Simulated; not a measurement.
# ZrHO (doublet): PBE, r2SCAN, PBE0, B3LYP, wB97M-V, B2PLYP, RPA-PBE over vertical spin and charge gaps, def2-TZVPP, part 2 of 3

Earlier steps stand in the parts before.

## (13) PBE0, charge 1, triplet

Input file in.yaml:

```yaml
crystal:
  periodic: [false, false, false]
  atoms:
    - {symbol: Zr, position_ang: [0.000000, 0.000000, 1.558570]}
    - {symbol: O, position_ang: [0.000000, 0.000000, -0.302235]}
    - {symbol: H, position_ang: [0.000000, 0.000000, -1.256335]}
basis:
  gaussian: {orbitals: def2-TZVPP}
total_charge: 1
magnetization: {spin_polarized: true, initial_magnetization: 2}
hamiltonian: {xc: {name: PBE0}}
output: {forces: true, orbitals: {seedname: orbitals}}
```

Started as:

```console
dft run in.yaml --threads 2 --pin off --events-out ev --progress --plain --max-ram 16896MiB --backend cuda --devices 0, --max-vram 18GiB
```

The program printed (excerpt; [...] marks lines left out):

```text
Functional definition: PBE0
  name "PBE0"
  cite "Adamo & Barone, J. Chem. Phys. 110, 6158 (1999) doi:10.1063/1.478522"
  cite "Perdew, Burke & Ernzerhof, Phys. Rev. Lett. 77, 3865 (1996) doi:10.1103/PhysRevLett.77.3865"
  parent pbe
[...]
600 factors; their error is unknown
[...]
mean field -3334.57476384 eV, -122.5433623150 hartree, gradient 1.3e-5 eV, S^2 2.004681; 5 other end points of the search recorded, 0 dependent functions left out
[...]
reference -3334.57479426 eV, -122.5433634330 hartree; 11, 9 occupied and 90, 92 virtual orbitals, 600 factors
Total energy: -3334.57479426 eV, -122.5433634330 hartree
Atom 0 at     0.000000     0.000000     1.558570 Å, force    -0.000000     0.000000    -1.443396 eV/Å
Atom 1 at     0.000000     0.000000    -0.302235 Å, force     0.000000    -0.000000     1.815534 eV/Å
Atom 2 at     0.000000     0.000000    -1.256335 Å, force    -0.000000     0.000000    -0.372138 eV/Å
Dipole moment:    -0.000000     0.000000     0.456796 e Å
```

It took 4.4 s on 1 × H100 (card shared with other runs) with 2 threads of AMD EPYC 7R13, shared host; peak host memory 0.83 GiB.

From the report: ⟨S²⟩ of the determinant 2.005 (pure triplet: 2.00).

From charge 0, doublet: +138.8 kcal/mol.

The fields below are evaluated on a grid from the run's orbitals.

Frontier orbitals at PBE0/def2-TZVPP (alpha spin), with the share of their density that lies nearest to each atom:

```csv
orbital,energy (eV),lies on
HOMO,-10.84,Zr1 94 %
LUMO,-8.18,Zr1 98 %
```

ELF in a plane through or near 3 of the atoms.

Values, 10 rows by 14 columns:
```
0.00 0.00 0.00 0.00 0.00 0.00 0.00 0.01 0.11 0.41 0.45 0.19 0.01 0.00
0.00 0.00 0.00 0.00 0.00 0.01 0.03 0.06 0.26 0.80 0.88 0.70 0.12 0.00
0.00 0.00 0.00 0.00 0.01 0.05 0.19 0.15 0.22 0.70 0.74 0.50 0.12 0.01
0.00 0.00 0.00 0.03 0.18 0.35 0.63 0.56 0.16 0.74 0.61 0.11 0.01 0.01
0.00 0.00 0.00 0.21 0.85 0.88 0.74 0.76 0.49 0.72 0.83 0.50 0.00 0.00
0.00 0.00 0.00 0.33 0.96 0.97 0.47 0.73 0.59 0.06 0.70 0.72 0.01 0.00
0.00 0.00 0.00 0.10 0.49 0.63 0.78 0.72 0.29 0.87 0.78 0.21 0.00 0.00
0.00 0.00 0.00 0.01 0.06 0.15 0.40 0.32 0.16 0.63 0.59 0.21 0.05 0.01
0.00 0.00 0.00 0.00 0.00 0.03 0.11 0.11 0.24 0.75 0.81 0.62 0.15 0.01
0.00 0.00 0.00 0.00 0.00 0.00 0.01 0.03 0.21 0.71 0.80 0.53 0.04 0.00
```
The map spans 8.3 Å across and 5.2 Å up, centred on the molecule. Atoms in the plane (x, y in Å): Zr1 (1.6, 0.0), O2 (-0.3, 0.0), H3 (-1.3, 0.0).

log10 of the density (e/Å³) in the same plane.

Values, 10 rows by 14 columns:
```
-4.0 -4.0 -4.0 -4.0 -4.0 -3.8 -3.3 -2.8 -2.5 -2.3 -2.3 -2.6 -3.1 -3.7
-4.0 -4.0 -4.0 -4.0 -3.4 -2.8 -2.4 -2.1 -1.8 -1.6 -1.6 -1.9 -2.6 -3.2
-4.0 -4.0 -4.0 -3.5 -2.6 -2.0 -1.6 -1.5 -1.3 -1.0 -1.1 -1.6 -2.3 -3.0
-4.0 -4.0 -4.0 -2.6 -1.7 -1.0 -0.6 -0.6 -0.6 -0.1 -0.3 -1.1 -2.2 -2.9
-4.0 -4.0 -3.6 -2.0 -0.8  0.0  0.6  0.3  0.1  0.6  0.6 -0.4 -2.1 -2.9
-4.0 -4.0 -3.5 -1.9 -0.6  0.3  1.1  0.5  0.3 -0.2  0.5 -0.2 -2.0 -2.9
-4.0 -4.0 -3.8 -2.2 -1.2 -0.5  0.1 -0.1 -0.2  0.4  0.3 -0.7 -2.2 -2.9
-4.0 -4.0 -4.0 -3.0 -2.1 -1.5 -1.1 -1.1 -1.0 -0.6 -0.7 -1.3 -2.3 -2.9
-4.0 -4.0 -4.0 -3.7 -2.9 -2.3 -1.9 -1.7 -1.5 -1.2 -1.3 -1.7 -2.4 -3.1
-4.0 -4.0 -4.0 -4.0 -3.9 -3.3 -2.9 -2.5 -2.1 -1.9 -2.0 -2.2 -2.8 -3.5
```
The map spans 8.3 Å across and 5.2 Å up, centred on the molecule. Atoms in the plane (x, y in Å): Zr1 (1.6, 0.0), O2 (-0.3, 0.0), H3 (-1.3, 0.0).

On the surface of density 0.002 e/bohr³ the electrostatic potential runs from 4.31 V near O2 to 12.57 V near Zr1.

The spin density lies nearest to Zr1 94 %; O2 6 % (both signs).

## (14) B3LYP, charge 0, doublet

Input file in.yaml:

```yaml
crystal:
  periodic: [false, false, false]
  atoms:
    - {symbol: Zr, position_ang: [0.000000, 0.000000, 1.558570]}
    - {symbol: O, position_ang: [0.000000, 0.000000, -0.302235]}
    - {symbol: H, position_ang: [0.000000, 0.000000, -1.256335]}
basis:
  gaussian: {orbitals: def2-TZVPP}
magnetization: {spin_polarized: true, initial_magnetization: 1}
hamiltonian: {xc: {name: B3LYP}}
```

Launched as before.

The program printed (excerpt; [...] marks lines left out):

```text
Functional definition: B3LYP
  name "B3LYP"
  cite "Stephens, Devlin, Chabalowski & Frisch, J. Phys. Chem. 98, 11623 (1994) doi:10.1021/j100096a001"
  cite "Becke, Phys. Rev. A 38, 3098 (1988) doi:10.1103/PhysRevA.38.3098"
  cite "Lee, Yang & Parr, Phys. Rev. B 37, 785 (1988) doi:10.1103/PhysRevB.37.785"
  cite "Vosko, Wilk & Nusair, Can. J. Phys. 58, 1200 (1980) doi:10.1139/p80-159"
[...]
556 factors; their error is unknown
[...]
mean field -3343.76554292 eV, -122.8811172167 hartree, gradient 7.5e-6 eV, S^2 0.810322; 6 other end points of the search recorded, 0 dependent functions left out
reference -3343.76572823 eV, -122.8811240267 hartree; 11, 10 occupied and 90, 91 virtual orbitals, 556 factors
Total energy: -3343.76572823 eV, -122.8811240267 hartree
```

It took 3.4 s on 1 × H100 (card shared with other runs) with 2 threads of AMD EPYC 7R13, shared host; peak host memory 0.83 GiB.

From the report: ⟨S²⟩ of the determinant 0.810 (pure doublet: 0.75).

## (15) B3LYP, charge 0, quartet

in.yaml: that of step 14 with these lines changed.

```diff
@@ -8,3 +8,3 @@
   gaussian: {orbitals: def2-TZVPP}
-magnetization: {spin_polarized: true, initial_magnetization: 1}
+magnetization: {spin_polarized: true, initial_magnetization: 3}
 hamiltonian: {xc: {name: B3LYP}}
```

The command is unchanged.

The program printed (excerpt; [...] marks lines left out):

```text
Functional definition: B3LYP
  name "B3LYP"
  cite "Stephens, Devlin, Chabalowski & Frisch, J. Phys. Chem. 98, 11623 (1994) doi:10.1021/j100096a001"
  cite "Becke, Phys. Rev. A 38, 3098 (1988) doi:10.1103/PhysRevA.38.3098"
  cite "Lee, Yang & Parr, Phys. Rev. B 37, 785 (1988) doi:10.1103/PhysRevB.37.785"
  cite "Vosko, Wilk & Nusair, Can. J. Phys. 58, 1200 (1980) doi:10.1139/p80-159"
[...]
556 factors; their error is unknown
[...]
mean field -3343.39991873 eV, -122.8676807754 hartree, gradient 9.8e-6 eV, S^2 3.752339; 8 other end points of the search recorded, 0 dependent functions left out
reference -3343.40011490 eV, -122.8676879844 hartree; 12, 9 occupied and 89, 92 virtual orbitals, 556 factors
Total energy: -3343.40011490 eV, -122.8676879844 hartree
```

It took 6 s on 1 × H100 (card shared with other runs) with 2 threads of AMD EPYC 7R13, shared host; peak host memory 0.83 GiB.

From the report: ⟨S²⟩ of the determinant 3.752 (pure quartet: 3.75).

From charge 0, doublet: +8.4 kcal/mol.

## (16) B3LYP, charge 1, singlet

in.yaml: that of step 15 with these lines changed.

```diff
@@ -8,3 +8,4 @@
   gaussian: {orbitals: def2-TZVPP}
-magnetization: {spin_polarized: true, initial_magnetization: 3}
+total_charge: 1
+magnetization: {spin_polarized: true, initial_magnetization: 0}
 hamiltonian: {xc: {name: B3LYP}}
```

Started as:

```console
dft run in.yaml --threads 1 --pin off --events-out ev --progress --plain --max-ram 2816MiB --backend cpu
```

The program printed (excerpt; [...] marks lines left out):

```text
Functional definition: B3LYP
  name "B3LYP"
  cite "Stephens, Devlin, Chabalowski & Frisch, J. Phys. Chem. 98, 11623 (1994) doi:10.1021/j100096a001"
  cite "Becke, Phys. Rev. A 38, 3098 (1988) doi:10.1103/PhysRevA.38.3098"
  cite "Lee, Yang & Parr, Phys. Rev. B 37, 785 (1988) doi:10.1103/PhysRevB.37.785"
  cite "Vosko, Wilk & Nusair, Can. J. Phys. 58, 1200 (1980) doi:10.1139/p80-159"
[...]
556 factors; their error is unknown
[...]
mean field -3337.36236998 eV, -122.6458049511 hartree, gradient 1.5e-5 eV, S^2 0.999156; 10 other end points of the search recorded, 0 dependent functions left out
reference -3337.36255829 eV, -122.6458118715 hartree; 10, 10 occupied and 91, 91 virtual orbitals, 556 factors
Total energy: -3337.36255829 eV, -122.6458118715 hartree
```

Wall time 23 s (1 thread of AMD EPYC 7R13, shared host); peak memory 0.28 GiB.

From the report: ⟨S²⟩ of the determinant 0.999 (pure singlet: 0.00). The determinant is far from a pure spin state, so its energy mixes those of several spin states (harmless only where they are near-degenerate, as at dissociation).

From charge 0, doublet: +147.7 kcal/mol.

## (17) B3LYP, charge 1, triplet

in.yaml: that of step 16 with these lines changed.

```diff
@@ -9,3 +9,3 @@
 total_charge: 1
-magnetization: {spin_polarized: true, initial_magnetization: 0}
+magnetization: {spin_polarized: true, initial_magnetization: 2}
 hamiltonian: {xc: {name: B3LYP}}
```

Started as:

```console
dft run in.yaml --threads 2 --pin off --events-out ev --progress --plain --max-ram 16896MiB --backend cuda --devices 0, --max-vram 18GiB
```

The program printed (excerpt; [...] marks lines left out):

```text
Functional definition: B3LYP
  name "B3LYP"
  cite "Stephens, Devlin, Chabalowski & Frisch, J. Phys. Chem. 98, 11623 (1994) doi:10.1021/j100096a001"
  cite "Becke, Phys. Rev. A 38, 3098 (1988) doi:10.1103/PhysRevA.38.3098"
  cite "Lee, Yang & Parr, Phys. Rev. B 37, 785 (1988) doi:10.1103/PhysRevB.37.785"
  cite "Vosko, Wilk & Nusair, Can. J. Phys. 58, 1200 (1980) doi:10.1139/p80-159"
[...]
556 factors; their error is unknown
[...]
mean field -3337.53785891 eV, -122.6522540507 hartree, gradient 2.6e-5 eV, S^2 2.002595; 5 other end points of the search recorded, 0 dependent functions left out
reference -3337.53805042 eV, -122.6522610883 hartree; 11, 9 occupied and 90, 92 virtual orbitals, 556 factors
Total energy: -3337.53805042 eV, -122.6522610883 hartree
```

It took 3.5 s on 1 × H100 (card shared with other runs) with 2 threads of AMD EPYC 7R13, shared host; peak host memory 0.82 GiB.

From the report: ⟨S²⟩ of the determinant 2.003 (pure triplet: 2.00).

From charge 0, doublet: +143.6 kcal/mol.

## (18) wB97M-V, charge 0, doublet

in.yaml: that of step 17 with these lines changed.

```diff
@@ -8,4 +8,4 @@
   gaussian: {orbitals: def2-TZVPP}
-total_charge: 1
-magnetization: {spin_polarized: true, initial_magnetization: 2}
-hamiltonian: {xc: {name: B3LYP}}
+magnetization: {spin_polarized: true, initial_magnetization: 1}
+hamiltonian: {xc: {name: wB97M-V}}
+output: {forces: true, orbitals: {seedname: orbitals}}
```

Launched as before.

The program printed:

```text
Functional definition: wB97M-V
  name "wB97M-V"
  cite "Mardirossian & Head-Gordon, J. Chem. Phys. 144, 214110 (2016) doi:10.1063/1.4952647"
  cite "Becke, J. Chem. Phys. 107, 8554 (1997) doi:10.1063/1.475007"
  cite "Vydrov & Van Voorhis, J. Chem. Phys. 133, 244103 (2010) doi:10.1063/1.3521275"
  # Of w^i u^j: cxij and so on, Table III.
  parameter omega = 0.3/bohr
  parameter cx = 0.15
  parameter cx01 = 1.007
  parameter cx10 = 0.259
  parameter css00 = 0.443
  parameter css04 = -1.437
  parameter css10 = -4.535
  parameter css20 = -3.390
  parameter css43 = 4.278
  parameter cos00 = 1.000
  parameter cos10 = 1.358
  parameter cos20 = 2.924
  parameter cos21 = -8.812
  parameter cos60 = -1.390
  parameter cos61 = 9.142
  parameter b = 6.0
  parameter c = 0.01
  gx(w, u) = 1 - cx + cx01*u + cx10*w
  gss(w, u) = css00 + css04*u^4 + css10*w + css20*w^2 + css43*w^4*u^3
  gos(w, u) = cos00 + cos10*w + (cos20 + cos21*u)*w^2 + (cos60 + cos61*u)*w^6
  exchange = spin_sum(e_x_unif_sr(omega)*gx(b97_w, b97_u_x)) + cx*exact_x_sr(omega) + exact_x_lr(omega)
  correlation = spin_sum(e_c_pw_mod_same_spin*gss(b97_w, b97_u_same))
      + integral(e_c_pw_mod_opposite_spin*gos(b97_w_opposite, b97_u_opposite)) + vv10(b, c)
540 factors; their error is unknown
136 factors; integrals over basis functions are off by at most 1.7e-4 eV
mean field evaluation 1: about -3334.9014 eV, gradient 3.9e1 eV
mean field evaluation 2: about -3325.4313 eV, gradient 6.5e1 eV
mean field evaluation 4: about -3340.3066 eV, gradient 1.2e0 eV
mean field evaluation 8: about -3340.3287 eV, gradient 1.1e-1 eV
mean field evaluation 16: about -3340.3453 eV, gradient 2.8e-3 eV
mean field evaluation 32: about -3339.8240 eV, gradient 5.0e0 eV
mean field -3340.34527617 eV, -122.7554247318 hartree, gradient 1.3e-5 eV, S^2 0.767868; 2 other end points of the search recorded, 0 dependent functions left out
the calculation of the forces begins
reference -3340.34531787 eV, -122.7554262644 hartree; 11, 10 occupied and 90, 91 virtual orbitals, 540 factors
Total energy: -3340.34531787 eV, -122.7554262644 hartree
Atom 0 at     0.000000     0.000000     1.558570 Å, force    -0.000000    -0.000000     0.105608 eV/Å
Atom 1 at     0.000000     0.000000    -0.302235 Å, force     0.000000     0.000000    -0.173300 eV/Å
Atom 2 at     0.000000     0.000000    -1.256335 Å, force    -0.000000    -0.000000     0.067692 eV/Å
Dipole moment:    -0.000000     0.000000    -0.187611 e Å
```

Wall time 6.5 s (1 × H100 (card shared with other runs) with 2 threads of AMD EPYC 7R13, shared host); peak host memory 0.95 GiB.

From the report: ⟨S²⟩ of the determinant 0.768 (pure doublet: 0.75).

## (19) wB97M-V, charge 0, quartet

in.yaml: that of step 18 with these lines changed.

```diff
@@ -8,3 +8,3 @@
   gaussian: {orbitals: def2-TZVPP}
-magnetization: {spin_polarized: true, initial_magnetization: 1}
+magnetization: {spin_polarized: true, initial_magnetization: 3}
 hamiltonian: {xc: {name: wB97M-V}}
```

The command is unchanged.

The program printed:

```text
Functional definition: wB97M-V
  name "wB97M-V"
  cite "Mardirossian & Head-Gordon, J. Chem. Phys. 144, 214110 (2016) doi:10.1063/1.4952647"
  cite "Becke, J. Chem. Phys. 107, 8554 (1997) doi:10.1063/1.475007"
  cite "Vydrov & Van Voorhis, J. Chem. Phys. 133, 244103 (2010) doi:10.1063/1.3521275"
  # Of w^i u^j: cxij and so on, Table III.
  parameter omega = 0.3/bohr
  parameter cx = 0.15
  parameter cx01 = 1.007
  parameter cx10 = 0.259
  parameter css00 = 0.443
  parameter css04 = -1.437
  parameter css10 = -4.535
  parameter css20 = -3.390
  parameter css43 = 4.278
  parameter cos00 = 1.000
  parameter cos10 = 1.358
  parameter cos20 = 2.924
  parameter cos21 = -8.812
  parameter cos60 = -1.390
  parameter cos61 = 9.142
  parameter b = 6.0
  parameter c = 0.01
  gx(w, u) = 1 - cx + cx01*u + cx10*w
  gss(w, u) = css00 + css04*u^4 + css10*w + css20*w^2 + css43*w^4*u^3
  gos(w, u) = cos00 + cos10*w + (cos20 + cos21*u)*w^2 + (cos60 + cos61*u)*w^6
  exchange = spin_sum(e_x_unif_sr(omega)*gx(b97_w, b97_u_x)) + cx*exact_x_sr(omega) + exact_x_lr(omega)
  correlation = spin_sum(e_c_pw_mod_same_spin*gss(b97_w, b97_u_same))
      + integral(e_c_pw_mod_opposite_spin*gos(b97_w_opposite, b97_u_opposite)) + vv10(b, c)
540 factors; their error is unknown
136 factors; integrals over basis functions are off by at most 1.7e-4 eV
mean field evaluation 1: about -3334.8826 eV, gradient 3.8e1 eV
mean field evaluation 2: about -3330.4925 eV, gradient 5.3e1 eV
mean field evaluation 4: about -3339.8661 eV, gradient 1.2e0 eV
mean field evaluation 8: about -3339.8865 eV, gradient 4.5e-2 eV
mean field evaluation 16: about -3339.9034 eV, gradient 4.4e-4 eV
mean field evaluation 32: about -3339.9095 eV, gradient 8.0e-6 eV
mean field -3339.90948101 eV, -122.7394095550 hartree, gradient 6.9e-7 eV, S^2 3.752850; 8 other end points of the search recorded, 0 dependent functions left out
the calculation of the forces begins
reference -3339.90952282 eV, -122.7394110918 hartree; 12, 9 occupied and 89, 92 virtual orbitals, 540 factors
Total energy: -3339.90952282 eV, -122.7394110918 hartree
Atom 0 at     0.000000     0.000000     1.558570 Å, force    -0.000000    -0.000000     1.399087 eV/Å
Atom 1 at     0.000000     0.000000    -0.302235 Å, force     0.000001     0.000001    -1.529960 eV/Å
Atom 2 at     0.000000     0.000000    -1.256335 Å, force    -0.000000    -0.000001     0.130872 eV/Å
Dipole moment:    -0.000000     0.000001     0.062477 e Å
```

Run time: 14 s. Hardware: 1 × H100 (card shared with other runs) with 2 threads of AMD EPYC 7R13, shared host; peak host memory 0.96 GiB.

From the report: ⟨S²⟩ of the determinant 3.753 (pure quartet: 3.75).

From charge 0, doublet: +10.0 kcal/mol.

## (20) wB97M-V, charge 1, singlet

in.yaml: that of step 19 with these lines changed.

```diff
@@ -8,4 +8,5 @@
   gaussian: {orbitals: def2-TZVPP}
-magnetization: {spin_polarized: true, initial_magnetization: 3}
+total_charge: 1
+magnetization: {spin_polarized: true, initial_magnetization: 0}
 hamiltonian: {xc: {name: wB97M-V}}
-output: {forces: true, orbitals: {seedname: orbitals}}
+output: {orbitals: {seedname: orbitals}}
```

Started as:

```console
dft run in.yaml --threads 1 --pin off --events-out ev --progress --plain --max-ram 2816MiB --backend cpu
```

The program printed (excerpt; [...] marks lines left out):

```text
Functional definition: wB97M-V
  name "wB97M-V"
  cite "Mardirossian & Head-Gordon, J. Chem. Phys. 144, 214110 (2016) doi:10.1063/1.4952647"
  cite "Becke, J. Chem. Phys. 107, 8554 (1997) doi:10.1063/1.475007"
  cite "Vydrov & Van Voorhis, J. Chem. Phys. 133, 244103 (2010) doi:10.1063/1.3521275"
  # Of w^i u^j: cxij and so on, Table III.
[...]
  gx(w, u) = 1 - cx + cx01*u + cx10*w
[...]
      + integral(e_c_pw_mod_opposite_spin*gos(b97_w_opposite, b97_u_opposite)) + vv10(b, c)
540 factors; their error is unknown
136 factors; integrals over basis functions are off by at most 1.7e-4 eV
[...]
mean field -3333.95687950 eV, -122.5206554846 hartree, gradient 9.2e-6 eV, S^2 0.998017; 9 other end points of the search recorded, 0 dependent functions left out
reference -3333.95692154 eV, -122.5206570294 hartree; 10, 10 occupied and 91, 91 virtual orbitals, 540 factors
Total energy: -3333.95692154 eV, -122.5206570294 hartree
```

It took 40 s on 1 thread of AMD EPYC 7R13, shared host; peak memory 0.42 GiB.

From the report: ⟨S²⟩ of the determinant 0.998 (pure singlet: 0.00). The determinant is far from a pure spin state, so its energy mixes those of several spin states (harmless only where they are near-degenerate, as at dissociation).

From charge 0, doublet: +147.3 kcal/mol.

## (21) wB97M-V, charge 1, triplet

in.yaml: that of step 20 with these lines changed.

```diff
@@ -9,4 +9,4 @@
 total_charge: 1
-magnetization: {spin_polarized: true, initial_magnetization: 0}
+magnetization: {spin_polarized: true, initial_magnetization: 2}
 hamiltonian: {xc: {name: wB97M-V}}
-output: {orbitals: {seedname: orbitals}}
+output: {forces: true, orbitals: {seedname: orbitals}}
```

Started as:

```console
dft run in.yaml --threads 2 --pin off --events-out ev --progress --plain --max-ram 16896MiB --backend cuda --devices 0, --max-vram 18GiB
```

The program printed:

```text
Functional definition: wB97M-V
  name "wB97M-V"
  cite "Mardirossian & Head-Gordon, J. Chem. Phys. 144, 214110 (2016) doi:10.1063/1.4952647"
  cite "Becke, J. Chem. Phys. 107, 8554 (1997) doi:10.1063/1.475007"
  cite "Vydrov & Van Voorhis, J. Chem. Phys. 133, 244103 (2010) doi:10.1063/1.3521275"
  # Of w^i u^j: cxij and so on, Table III.
  parameter omega = 0.3/bohr
  parameter cx = 0.15
  parameter cx01 = 1.007
  parameter cx10 = 0.259
  parameter css00 = 0.443
  parameter css04 = -1.437
  parameter css10 = -4.535
  parameter css20 = -3.390
  parameter css43 = 4.278
  parameter cos00 = 1.000
  parameter cos10 = 1.358
  parameter cos20 = 2.924
  parameter cos21 = -8.812
  parameter cos60 = -1.390
  parameter cos61 = 9.142
  parameter b = 6.0
  parameter c = 0.01
  gx(w, u) = 1 - cx + cx01*u + cx10*w
  gss(w, u) = css00 + css04*u^4 + css10*w + css20*w^2 + css43*w^4*u^3
  gos(w, u) = cos00 + cos10*w + (cos20 + cos21*u)*w^2 + (cos60 + cos61*u)*w^6
  exchange = spin_sum(e_x_unif_sr(omega)*gx(b97_w, b97_u_x)) + cx*exact_x_sr(omega) + exact_x_lr(omega)
  correlation = spin_sum(e_c_pw_mod_same_spin*gss(b97_w, b97_u_same))
      + integral(e_c_pw_mod_opposite_spin*gos(b97_w_opposite, b97_u_opposite)) + vv10(b, c)
540 factors; their error is unknown
136 factors; integrals over basis functions are off by at most 1.7e-4 eV
mean field evaluation 1: about -3312.3346 eV, gradient 7.7e1 eV
mean field evaluation 2: about -3171.3331 eV, gradient 1.6e2 eV
mean field evaluation 4: about -3332.6759 eV, gradient 5.3e0 eV
mean field evaluation 8: about -3332.9720 eV, gradient 4.7e-1 eV
mean field evaluation 16: about -3333.2472 eV, gradient 3.4e-1 eV
mean field evaluation 32: about -3334.1436 eV, gradient 2.2e-5 eV
mean field evaluation 64: about -3334.1379 eV, gradient 1.1e0 eV
mean field -3334.14357062 eV, -122.5275162566 hartree, gradient 5.1e-6 eV, S^2 2.002632; 7 other end points of the search recorded, 0 dependent functions left out
the calculation of the forces begins
reference -3334.14361381 eV, -122.5275178436 hartree; 11, 9 occupied and 90, 92 virtual orbitals, 540 factors
Total energy: -3334.14361381 eV, -122.5275178436 hartree
Atom 0 at     0.000000     0.000000     1.558570 Å, force    -0.000000    -0.000000    -1.083226 eV/Å
Atom 1 at     0.000000     0.000000    -0.302235 Å, force     0.000000     0.000000     1.447284 eV/Å
Atom 2 at     0.000000     0.000000    -1.256335 Å, force    -0.000000    -0.000000    -0.364059 eV/Å
Dipole moment:    -0.000000     0.000000     0.505276 e Å
```

Wall time 13 s (1 × H100 (card shared with other runs) with 2 threads of AMD EPYC 7R13, shared host); peak host memory 0.95 GiB.

From the report: ⟨S²⟩ of the determinant 2.003 (pure triplet: 2.00).

From charge 0, doublet: +143.0 kcal/mol.

(Continued in part 3 of 3.)
